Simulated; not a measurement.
**EuPtSi3 (I4mm): electronic structure**

Aim: bands, density of states, charges and moments of EuPtSi3 (I4mm) at its relaxed cell.

Computed with an electronic-structure code (DFT PBE+U (U_eff = 6 eV on Eu 4f), scalar-relativistic, plane waves, PAW, unless a step's input says otherwise).

**What was measured.**

EuPtSi₃ crystallizes in the BaNiSn₃ structure type, which lacks an inversion centre. Rietveld refinement of X-ray data from a ground float-zoned ingot, with site occupancies held at nominal values, gives a = 4.286 Å at 297 K [1].

Float-zoned single crystals order antiferromagnetically at 17 K and pass through another magnetic transition at 16 K, as seen in zero-field ac susceptibility and specific heat [1]. Neutron powder diffraction at 4 K shows a commensurate wave vector (0 0 1) together with an incommensurate one, (0 0 1.081), both referred to the conventional cell [1]. The commensurate component alone would fit in that cell, with opposite moments at its corner and body centre; the incommensurate one does not.

Curie–Weiss fits to the susceptibility give a fluctuating moment of 7.8 ± 0.1 μB per formula unit for all three field directions [1]. At 2 K the magnetization saturates at 6.8 μB per formula unit in high field, whatever the direction [1]. Both moments agree with free Eu²⁺ ions [1]. The easy axis is [001]; [100] is the hardest, slightly harder than [110], with field polarization reached at 5.5 T along [001] and 9.0 T along [100] at 2 K [1].

A linear fit of C/T against T² above the Néel temperature yields a Debye temperature of 356 K [1], an effective value for that range.

Sources

[1] "Magnetic properties of the noncentrosymmetric tetragonal antiferromagnet EuPtSi$_{3}$" (2022, arXiv:2203.12453)

The values used for the comparison:

From “Antiferromagnetic ordering in EuPtGe3 single crystal”, 2010, arxiv:1011.4876, for a bulk crystal of EuPtSi3: lattice constant a 4.266 Å.

From “Magnetic properties of EuPtSi3 single crystals”, 2009, arxiv:0910.3517, for a powder of EuPtSi3: lattice constant c 9.8768 Å.

How close the calculation comes is told below.

## 1. The starting structure

Symmetry: I4mm, No. 107, tetragonal system. Conventional cell: a = 4.326 Å, b = 4.326 Å, c = 9.857 Å, α = 90.00°, β = 90.00°, γ = 90.00°. Eu (site symmetry 4mm) is surrounded by 12 Si at 3.21 to 3.35 Å and 5 Pt at 3.38 to 3.48 Å. Around Si (site symmetry 2mm) lie 2 Pt at 2.44 Å and 2 Si at 2.56 Å and 4 Eu at 3.21 to 3.35 Å. Around Si (site symmetry 4mm) lie 1 Pt at 2.44 Å and 4 Si at 2.56 Å and 4 Eu at 3.22 Å. Pt (site symmetry 4mm) is surrounded by 5 Si at 2.44 Å.

As a file:

```cif
data_structure
_symmetry_space_group_name_H-M 'I4mm'
_symmetry_Int_Tables_number 107
_cell_length_a 4.3263
_cell_length_b 4.3263
_cell_length_c 9.8574
_cell_angle_alpha 90.000
_cell_angle_beta 90.000
_cell_angle_gamma 90.000
_cell_volume 184.50
loop_
_atom_site_label
_atom_site_type_symbol
_atom_site_symmetry_multiplicity
_atom_site_Wyckoff_symbol
_atom_site_fract_x
_atom_site_fract_y
_atom_site_fract_z
_atom_site_occupancy
Eu1 Eu 2 a 0.50000 0.50000 0.07837 1
Si1 Si 4 b 0.00000 0.50000 0.33837 1
Si2 Si 2 a 0.50000 0.50000 0.47782 1
Pt1 Pt 2 a 0.00000 0.00000 0.22487 1
```

Starting moments: Eu 7.57, -7.57 μB.

## 2. Bands and density of states at the final cell

input.yaml reads:

```yaml
crystal:
  lattice:
    - [4.3262885019, 0.0, 0.0]
    - [0.0, 4.3262885019, 0.0]
    - [0.0, 0.0, 9.8573759364]
  atoms:
    - { symbol: Eu, position: [0.0, 0.0, 0.5783654589], spin: 7.57 }
    - { symbol: Si, position: [0.0, 0.5, 0.3383681286] }
    - { symbol: Si, position: [0.5, 0.0, 0.3383681286] }
    - { symbol: Si, position: [0.0, 0.0, 0.9778248901] }
    - { symbol: Pt, position: [0.0, 0.0, 0.224870393] }
    - { symbol: Eu, position: [0.5, 0.5, 1.0783654578], spin: -7.57 }
    - { symbol: Si, position: [0.5, 1.0, 0.8383681291] }
    - { symbol: Si, position: [1.0, 0.5, 0.8383681291] }
    - { symbol: Si, position: [0.5, 0.5, 1.4778248912] }
    - { symbol: Pt, position: [0.5, 0.5, 0.7248703939] }
basis:
  ecutwfc: 420
  ecutrho_ratio: 4
kpoints:
  mp_grid: { grid: [10, 10, 4] }
  band_path:
    path:
      - [[0.0, 0.0, 0.0], [0.5, 0.5, 0.0], [0.5, 0.5, 0.5], [0.5, 0.0, 0.5], [0.0, 0.0, 0.0], [0.0, 0.0, 1.0], [0.40368846, 0.0, 1.0]]
      - [[0.59631154, 0.0, 0.0], [0.0, 0.0, 0.0]]
      - [[0.5, 0.5, 0.0], [0.59631154, 0.40368846, 0.0]]
      - [[0.40368846, 0.40368846, 1.0], [0.0, 0.0, 1.0]]
    npoints: 10
hamiltonian:
  xc: pbe
  hubbard: { sites: [{ species: Eu, l: f, u_eff: 6.0 }] }
scf:
  occupations: { method: gaussian, width: 0.05 }
  lower_state_search: "off"
  n_extra_bands: 42
output:
  forces: true
  stress: true
  eigenvalues: true
  populations: true
  hubbard: { sites: [{ species: Eu, l: f }] }
  dos: { projected: true, de: 0.02, nscf_kmesh: { grid: [15, 15, 6] } }
  bader: false
magnetization:
  spin_polarized: true
checkpoint:
  read: start.run
  write: ck
  compress: false
  write_wavefunctions: false
  write_every: 100000
```

start.run is the folder with the converged state of an earlier run on this cell.

Started as:

```
$ dft run input.yaml --threads 4 --pin off --max-ram 10240MiB --backend cpu --events-out ev --progress --plain --runs-dir out
```

The program printed:

```text
Warning: RAYON_NUM_THREADS=4 ignored (pool sized by the plan → 4); use --threads N
Eu: projections on atomic orbitals take those of the free atom [Kr 4d10] 4f7 5s2 5p6 5d0 6s2, of charge +0.00 (hamiltonian.pseudopotentials.projection_atoms); the dataset's partial waves leave at most 1.0e-3 of an orbital's norm unspanned inside its sphere
Si: projections on atomic orbitals take those of the free atom [Ne] 3s2 3p2, of charge +0.00 (hamiltonian.pseudopotentials.projection_atoms); the dataset's partial waves leave at most 6.1e-8 of an orbital's norm unspanned inside its sphere
Pt: projections on atomic orbitals take those of the free atom [Kr 4d10 4f14] 5s2 5p6 5d9 6s1, of charge +0.00 (hamiltonian.pseudopotentials.projection_atoms); the dataset's partial waves leave at most 9.1e-5 of an orbital's norm unspanned inside its sphere
scf.n_extra_bands = 42 over 47 filled bands (N_el = 94.0): the run solves 89 bands
Engine: dft, aarch64-unknown-linux-gnu
Pseudopotentials: kind: paw
Pseudopotential: Eu, paw, valence charge 17, recommended cutoff 420 eV (normal), Eu.paw
Pseudopotential: Si, paw, valence charge 4, recommended cutoff 420 eV (normal), Si.paw
Pseudopotential: Pt, paw, valence charge 18, recommended cutoff 420 eV (normal), Pt.paw
Functional definition: PBE
  parameter kappa = 0.804
  parameter beta = 0.06672455060314922
  exchange = pbe_x(kappa = kappa, mu = beta*pi^2/3)
  correlation = pbe_c(beta = beta)
Crystal: 10 atoms, lattice volume = 184.498 Å³
Basis set: ecut = 420 eV, 3569 PW (Γ), exchange–correlation on 60×60×144 points (8 copies of the dense FFT grid, shifted against one another)
Bands: 89, of which v1, the nominal top of the filled ones, is band 47 counted from 1 (46 counted from 0)
Symmetry: 8 space group operations
Space group: P4mm (ITA 99), of the structure as read, at distance tolerance 5.7e-5 Å
Magnetic group: BNS 99.170 (UNI 830), of the structure as read, at distance tolerance 5.7e-5 Å
k-points: 63 of 400 (time reversal used)
Non-local potential: Eu, projectors of the file, l = 0: 3, l = 1: 2, l = 2: 2, l = 3: 3
Non-local potential: Si, projectors of the file, l = 0: 2, l = 1: 2, l = 2: 2
Non-local potential: Pt, projectors of the file, l = 0: 3, l = 1: 2, l = 2: 2, l = 3: 1
PAW form: soft (Blöchl's): semilocal exchange-correlation on the pseudo side does not see the compensation charge
PAW one-centre angular grid: Eu, 590 points (default); XC on 64 Gauss nodes
PAW one-centre angular grid: Si, 110 points (default); XC on 64 Gauss nodes
PAW one-centre angular grid: Pt, 590 points (default); XC on 64 Gauss nodes
Initial density: read from a saved state, or passed on in memory by an earlier SCF of this step, an earlier step, the calling program or the single point that the run made first
Stability of the state it starts from, as read at its close in the collinear treatment: not read negative (Ritz values of 1 − χ₀K, real part plus size of imaginary part, from 1.1 to 1.4, by its mixing steps under the symmetry group of the SCF that read it); nothing settles its magnetic order
Starting moments: Σ|m| = 15.14 μB on 2 of 10 sites; this step starts from the density that it was given
Initial wavefunctions: pseudopotential atomic-orbital guess
Functional: x = pbe(κ = 0.804, μ = 0.2195149727645171), c = pbe(β = 0.06672455060314922)
the translation (0.5, 0.5, 0.5) carries every atom to within crystal.symmetry.tolerance of an atom of its element with the starting moment reversed, but both spin channels are solved: the run starts from a saved state that isn't shown to keep it, or this solve from the single point that its walk made first
iter 1 solved again at ethr=1.74e-7 eV; its pass at ethr=3.10e-3 eV (dr2=1.64e-4 eV) is discarded
SCF iter   1: F=—  HF=-46400.403905 eV  |F-HF|=—  |Δ(HF+E_count)|=         —  Δρ=2.69e-7 (↑2.69e-7 ↓2.64e-7)  dr2=1.74e-10  dr2_m=1.36e-11  M=-0.000 μB ∫|m|=14.313 μB  β_m=0.30  ethr=1.74e-7  ⟨swp⟩=6.1  Hψ=84538  notcnv=0  defer=12
eigensolver tolerance schedule: the retry pair's looser diagonalisation over-reported the residual by 944204.42 of it (diagonalisation noise at an unbounded share of the residual, at the tolerance the schedule requests for it); recorded, not acted on — ethr = c·dr2/N_el stays at c = 1.0e-1
preconditioner: auto → Kerker (q_TF=auto, 2.438 Å⁻¹)  [metal: Δε(μ)=0.016 eV  Ē_g=13.103 eV  σ=0.050 eV  W_gap=0.18  n_scr=54 (ndim 8)  ℏωp=23.5 eV  f_vac=0.000  D(μ)=4.18/eV (n_scr^D=26)]
spin=Collinear: Kerker preconditioning applied to the charge; magnetization (m = ρ↑ − ρ↓) channel mixes plain (no charge-response kernel on spin).
SCF iter   2: F=—  HF=-46400.403897 eV  |F-HF|=—  |Δ(HF+E_count)|=   7.54e-6  Δρ=1.27e-7 (↑1.27e-7 ↓1.27e-7)  dr2=6.89e-11  dr2_m=1.97e-12  M=-0.000 μB ∫|m|=14.313 μB  β_m=0.29  ethr=1.00e-12  ⟨swp⟩=9.7  Hψ=55533  notcnv=0
SCF iter   3: F=-46400.403897 eV  HF=-46400.403897 eV  |F-HF|=1.16e-10  |Δ(HF+E_count)|=  1.16e-10  Δρ=9.45e-8 (↑9.41e-8 ↓9.45e-8)  dr2=3.87e-11  dr2_m=8.54e-13  M=-0.000 μB ∫|m|=14.313 μB  ethr=1.00e-12  ⟨swp⟩=1.0  Hψ=23175  notcnv=0
SCF 1 converged in 3 iterations: F = -46400.403897 eV  dr2 = 3.87e-11
NSCF: frozen V_eff on 94 k-points
the translation (0.5, 0.5, 0.5) carries every atom to within crystal.symmetry.tolerance of an atom of its element with the starting moment reversed, but both spin channels are solved: the SCF whose density it solves on was not solved under it
NSCF: frozen V_eff on 144 k-points
the translation (0.5, 0.5, 0.5) carries every atom to within crystal.symmetry.tolerance of an atom of its element with the starting moment reversed, but both spin channels are solved: the SCF whose density it solves on was not solved under it
SCF converged after 3 iterations
Magnetization: -0.0000 μB (47.0000 up, 47.0000 down)
Absolute magnetization: 14.3167 μB (∫|ρ↑−ρ↓|, with the PAW one-centre terms)
Spin contamination: 7.0423 ħ² per cell (⟨S²⟩ above its minimum at these occupations)
Per-site moments (μB) at R_I (Å): [(6.885942881853555, 1.3223142420299274), (-0.006390621630048868, 1.0045779920640838), (-0.006390621630048937, 1.0045779920640838), (0.006995507328650744, 1.0045284131364478), (0.00655621466222514, 1.0045284131364478), (-6.885942878701088, 1.3223142372285892), (0.006390613980106173, 1.004577991316889), (0.006390613980106093, 1.004577991316889), (-0.0069955034825910966, 1.0045284123232134), (-0.006556240017500396, 1.0045284123232134)]
Free energy (F): -46400.403897 eV
Harris-Foulkes:  -46400.403897 eV  (|F-HF|=1.16e-10)
Internal energy: -46400.398675 eV  (E = F + TS)
E sigma→0 (E₀):  -46400.401286 eV
Entropy (-TS):   -0.005222 eV (-0.522 meV/atom)
Fermi energy:    12.810341 eV
--- Per-component energies (eV) ---
  E_band       = -457.553977
  E_kinetic    = 2229.110273
  E_local      = -9182.198551  (includes V_loc(G=0)·N_el)
  E_nonlocal   = 1498.403719
  E_hartree    = 3689.955154
  E_xc         = -1217.344598
  E_vxc        = -1303.048512  (∫ρ·V_xc dr)
  E_hubbard    = 0.463721  (on-site DFT+U / exact-exchange correction)
  E_vhub       = -40.805354  (the Hubbard potential's part of the band-sum identity)
  E_paw        = -34761.219698  (= ΣΔE_a)
  E_vpaw       = -1038.926465  (= ΣTr[D̂ρ^β])
  E_aug_tail   = 0.000462  (compensation charges beyond the density's cutoff)
  E_ewald      = -8657.569157
  E_smearing   = -0.005222  (= −TS)
  E_closure    = 0.000000  (closes the sum)
  Σ components = -46400.403897   (vs F -46400.403897, Δ=0.00e0)
--- Forces (eV/Å), atoms counted from 1 ---
  atom   1  Eu    -0.00000000     0.00000000     0.00734751
  atom   2  Si     0.00000000     0.00000000     0.00022733
  atom   3  Si    -0.00000000     0.00000000     0.00022733
  atom   4  Si     0.00000000     0.00000000    -0.00599066
  atom   5  Pt     0.00000000     0.00000000    -0.00181103
  atom   6  Eu    -0.00000000     0.00000000     0.00734730
  atom   7  Si    -0.00000000     0.00000000     0.00022735
  atom   8  Si    -0.00000000     0.00000000     0.00022735
  atom   9  Si     0.00000000     0.00000000    -0.00599074
  atom  10  Pt    -0.00000000     0.00000000    -0.00181099
  max |Σ_I F_I| component: 7.59e-7 eV/Å
--- Stress (GPa, compression-positive) ---
       -0.020649       0.000000       0.000000
        0.000000      -0.020649       0.000000
       -0.000000       0.000000       0.000753
  P = ⅓ Tr σ = -0.0135 GPa (-0.135 kbar)
--- Band table (eV; the first three rows and the last of 126) ---
  k-point 0 ↑: bands = ["-86.3810", "-86.3778", "-40.6056", "-40.6056", "-40.6034", "-40.6012", "-40.6012", "-40.5987", "-27.3567", "-24.2440", "-6.3771", "-6.2170", "-6.2170", "-4.1333", "-3.9018", "-3.9018", "0.9224", "1.7025", "4.5411", "5.7189", "5.9120", "6.0659", "7.2530", "7.2530", "7.5767", "7.5767", "7.6478", "8.5693", "8.8272", "8.8793", "9.4820", "9.6236", "9.7374", "9.7374", "10.2325", "10.6067", "10.6067", "10.9692", "10.9692", "11.0294", "11.0631", "11.0864", "11.0864", "11.2518", "12.0426", "13.2862", "13.2862", "13.4574", "14.2864", "14.2864", "14.3716", "14.8437", "15.1673", "15.8698", "15.8698", "16.0965", "16.3067", "16.3990", "16.7678", "17.0911", "17.0911", "17.4761", "17.7000", "18.1979", "18.1979", "18.5162", "18.8305", "18.8305", "19.4964", "19.9712", "20.1886", "20.2015", "20.8921", "21.3869", "21.3869", "21.6521", "21.7280", "21.7928", "21.7928", "21.8794", "22.2523", "22.2523", "23.3996", "23.6818", "23.6818", "23.7537", "23.9461", "24.4102", "24.4102"]
[... 3 lines left out ...]
Occupation matrices written to <dir>
--- Löwdin populations: 10 sites ---
  site symbol       q [e]    m [muB]
     0     Eu     17.1613     7.0836
     1     Si      3.9714    -0.0099
     2     Si      3.9714    -0.0099
     3     Si      4.0236     0.0077
     4     Pt     17.5591     0.0091
     5     Eu     17.1613    -7.0836
     6     Si      3.9714     0.0099
     7     Si      3.9714     0.0099
     8     Si      4.0236    -0.0077
     9     Pt     17.5591    -0.0091
  spilling = 0.006664 (of n_electrons = 94.000000)
--- Occupation matrices: 2 shells (run DFT+U table (all-electron-ortho-atomic); ε = 3.42e-6) ---
  Eu0 f_4F: site group C4v (4mm)
  Eu0 f_4F up     Tr n = 6.9388  λ = 0.987 0.989 0.989 0.992 0.993 0.994 0.994  [xyz 1.00 B2(1.00) | 2× x(x2-3y2) 0.29 E(1.00) | z3 1.00 A1(1.00) | z(x2-y2) 1.00 B1(1.00) | 2× xz2 0.29 E(1.00)]
  Eu0 f_4F dn     Tr n = 0.0167  λ = 0.001 0.001 0.003 0.003 0.003 0.003 0.003  [2× xz2 0.36 E(1.00) | 2× x(x2-3y2) 0.36 E(1.00) | xyz 1.00 B2(1.00) | z3 1.00 A1(1.00) | z(x2-y2) 1.00 B1(1.00)]
  Eu5 f_4F: site group C4v (4mm)
  Eu5 f_4F up     Tr n = 0.0167  λ = 0.001 0.001 0.003 0.003 0.003 0.003 0.003  [2× xz2 0.36 E(1.00) | 2× x(x2-3y2) 0.36 E(1.00) | xyz 1.00 B2(1.00) | z3 1.00 A1(1.00) | z(x2-y2) 1.00 B1(1.00)]
  Eu5 f_4F dn     Tr n = 6.9388  λ = 0.987 0.989 0.989 0.992 0.993 0.994 0.994  [xyz 1.00 B2(1.00) | 2× x(x2-3y2) 0.29 E(1.00) | z3 1.00 A1(1.00) | z(x2-y2) 1.00 B1(1.00) | 2× xz2 0.29 E(1.00)]
  Tr n, λ and their labels are of the run-group-symmetrised matrices; stabiliser: 16 of 32 elements of G0×{1,Θ} (closed), max defect 1.3e-9 at τ = 7.2e-7
```

Run time: 5.2 min. Hardware: 4 threads of Arm Neoverse V1, shared host; peak memory 3.8 GiB.

This gives: volume 18.450 Å³/atom, pressure -0.01 GPa, metallic, moments in the atoms' spheres Eu 6.89, -6.89 μB.

Band energies at the corners of the path (eV from the Fermi level), the three nearest on each side:

| point | filled | empty |
| --- | --- | --- |
| Γ ↑ | -1.72 -1.56 -0.77 | 0.48 0.48 0.65 |
| X ↑ | -1.75 -1.75 -1.71 | 2.17 2.43 3.75 |
| P ↑ | -1.74 -1.74 -1.71 | 1.36 1.64 3.79 |
| N ↑ | -0.29 -0.16 -0.06 | 0.01 1.89 2.08 |
| M ↑ | -1.72 -1.56 -0.77 | 0.48 0.48 0.65 |
| S ↑ | -1.05 -0.64 -0.08 | 0.46 1.76 2.16 |
| S0 ↑ | -1.05 -0.64 -0.08 | 0.46 1.76 2.16 |
| R ↑ | -1.75 -1.69 -1.59 | 2.07 2.58 2.82 |
| G ↑ | -1.75 -1.69 -1.59 | 2.07 2.58 2.82 |
| Γ ↓ | -1.72 -1.56 -0.77 | 0.48 0.48 0.65 |
| X ↓ | -1.75 -1.75 -1.71 | 2.17 2.43 3.75 |
| P ↓ | -1.74 -1.74 -1.71 | 1.36 1.64 3.79 |
| N ↓ | -0.29 -0.16 -0.06 | 0.01 1.89 2.08 |
| M ↓ | -1.72 -1.56 -0.77 | 0.48 0.48 0.65 |
| S ↓ | -1.05 -0.64 -0.08 | 0.46 1.76 2.16 |
| S0 ↓ | -1.05 -0.64 -0.08 | 0.46 1.76 2.16 |
| R ↓ | -1.75 -1.69 -1.59 | 2.07 2.58 2.82 |
| G ↓ | -1.75 -1.69 -1.59 | 2.07 2.58 2.82 |

Bands that cross the Fermi level on the path (counted from 0), with the number of crossings: 45 ↑: 5, 46 ↑: 7, 47 ↑: 4, 48 ↑: 2, 45 ↓: 5, 46 ↓: 7, 47 ↓: 4, 48 ↓: 2.

Counts of states by energy window, in eV from the Fermi level:

| from | to | up | down | Si 3p | Pt 5d | Eu 4f | Eu 5d | Si 3s |
| --- | --- | --- | --- | --- | --- | --- | --- | --- |
| -7 | -6 | 1.11 | 1.11 | 0.56 | 0.52 | 0.02 | 0.11 | 0.82 |
| -6 | -5 | 3.41 | 3.41 | 2.49 | 3.64 | 0.03 | 0.18 | 0.16 |
| -5 | -4 | 4.28 | 4.28 | 1.96 | 5.71 | 0.05 | 0.26 | 0.15 |
| -4 | -3 | 3.41 | 3.41 | 1.61 | 4.09 | 0.12 | 0.33 | 0.40 |
| -3 | -2 | 3.22 | 3.22 | 2.66 | 1.55 | 1.05 | 0.55 | 0.33 |
| -2 | -1 | 8.54 | 8.54 | 2.35 | 0.84 | 12.39 | 0.76 | 0.41 |
| -1 | 0 | 1.86 | 1.86 | 1.79 | 0.46 | 0.25 | 0.57 | 0.36 |
| 0 | 1 | 1.46 | 1.46 | 1.54 | 0.32 | 0.06 | 0.40 | 0.31 |
| 1 | 2 | 1.49 | 1.49 | 1.11 | 0.21 | 0.03 | 0.81 | 0.34 |
| 2 | 3 | 3.21 | 3.21 | 2.12 | 0.51 | 0.03 | 1.91 | 0.88 |
| 3 | 4 | 3.72 | 3.72 | 2.67 | 0.36 | 0.05 | 2.26 | 0.78 |
| 4 | 5 | 3.24 | 3.24 | 1.96 | 0.20 | 0.06 | 2.28 | 0.51 |
| 5 | 6 | 3.25 | 3.25 | 1.88 | 0.14 | 0.08 | 2.42 | 0.41 |

Below -7 eV the file holds 7.1 more states, down to its end at -10 eV.

The projection uses the shells of the potentials' files: it has no valence p orbitals on Pt, so such weight is missing from the shares.

The shells' filling, with natural orbitals sorted by occupation:

| shell | channel | electrons | over 0.8 | 0.2 to 0.8 | under 0.2 |
| --- | --- | --- | --- | --- | --- |
| Eu 4f (atom 1) | up | 6.94 | 7 | 0 | 0 |
| Eu 4f (atom 1) | down | 0.02 | 0 | 0 | 7 |
| Eu 4f (atom 6) | up | 0.02 | 0 | 0 | 7 |
| Eu 4f (atom 6) | down | 6.94 | 7 | 0 | 0 |

Spin moments on the atoms, as numbers (put along z; the direction is arbitrary without spin–orbit coupling):

| atom | x (μB) | y (μB) | z (μB) |
| --- | --- | --- | --- |
| Eu1 | 0.00 | 0.00 | 6.89 |
| Eu6 | 0.00 | 0.00 | -6.89 |

## 3. Summary of results

```
                 quantity                value
                 pressure            -0.01 GPa
                      gap         none (metal)
states at the Fermi level  2.8 per eV per cell
  spin moments in spheres    Eu 6.89, -6.89 μB
```

In words: Only this one magnetic order is considered here. It comes out metallic; the largest share of the states at the Fermi level is Si 3p (56 % of the projected weight). Against the measured lattice constant a of EuPtSi3, 4.266 Å (quoted in “Antiferromagnetic ordering in EuPtGe3 single crystal”, 2010, arxiv:1011.4876), the calculated 4.326 Å is off by +1.4 %. 1 more, off the median of the measured values, is set aside. The calculation is for 0 K without zero-point motion. Measured lattice constant c of EuPtSi3: 9.8768 Å (powder; “Magnetic properties of EuPtSi3 single crystals”, 2009, arxiv:0910.3517). This calculation gives 9.857 Å (-0.2 %). With a Hubbard U or exact exchange the result depends on the state in which the open shell ends, and a lower one can't be excluded. Spin–orbit coupling is left out, though the cell holds Pt; in elements this heavy it can shift levels and gaps by tenths of an eV.
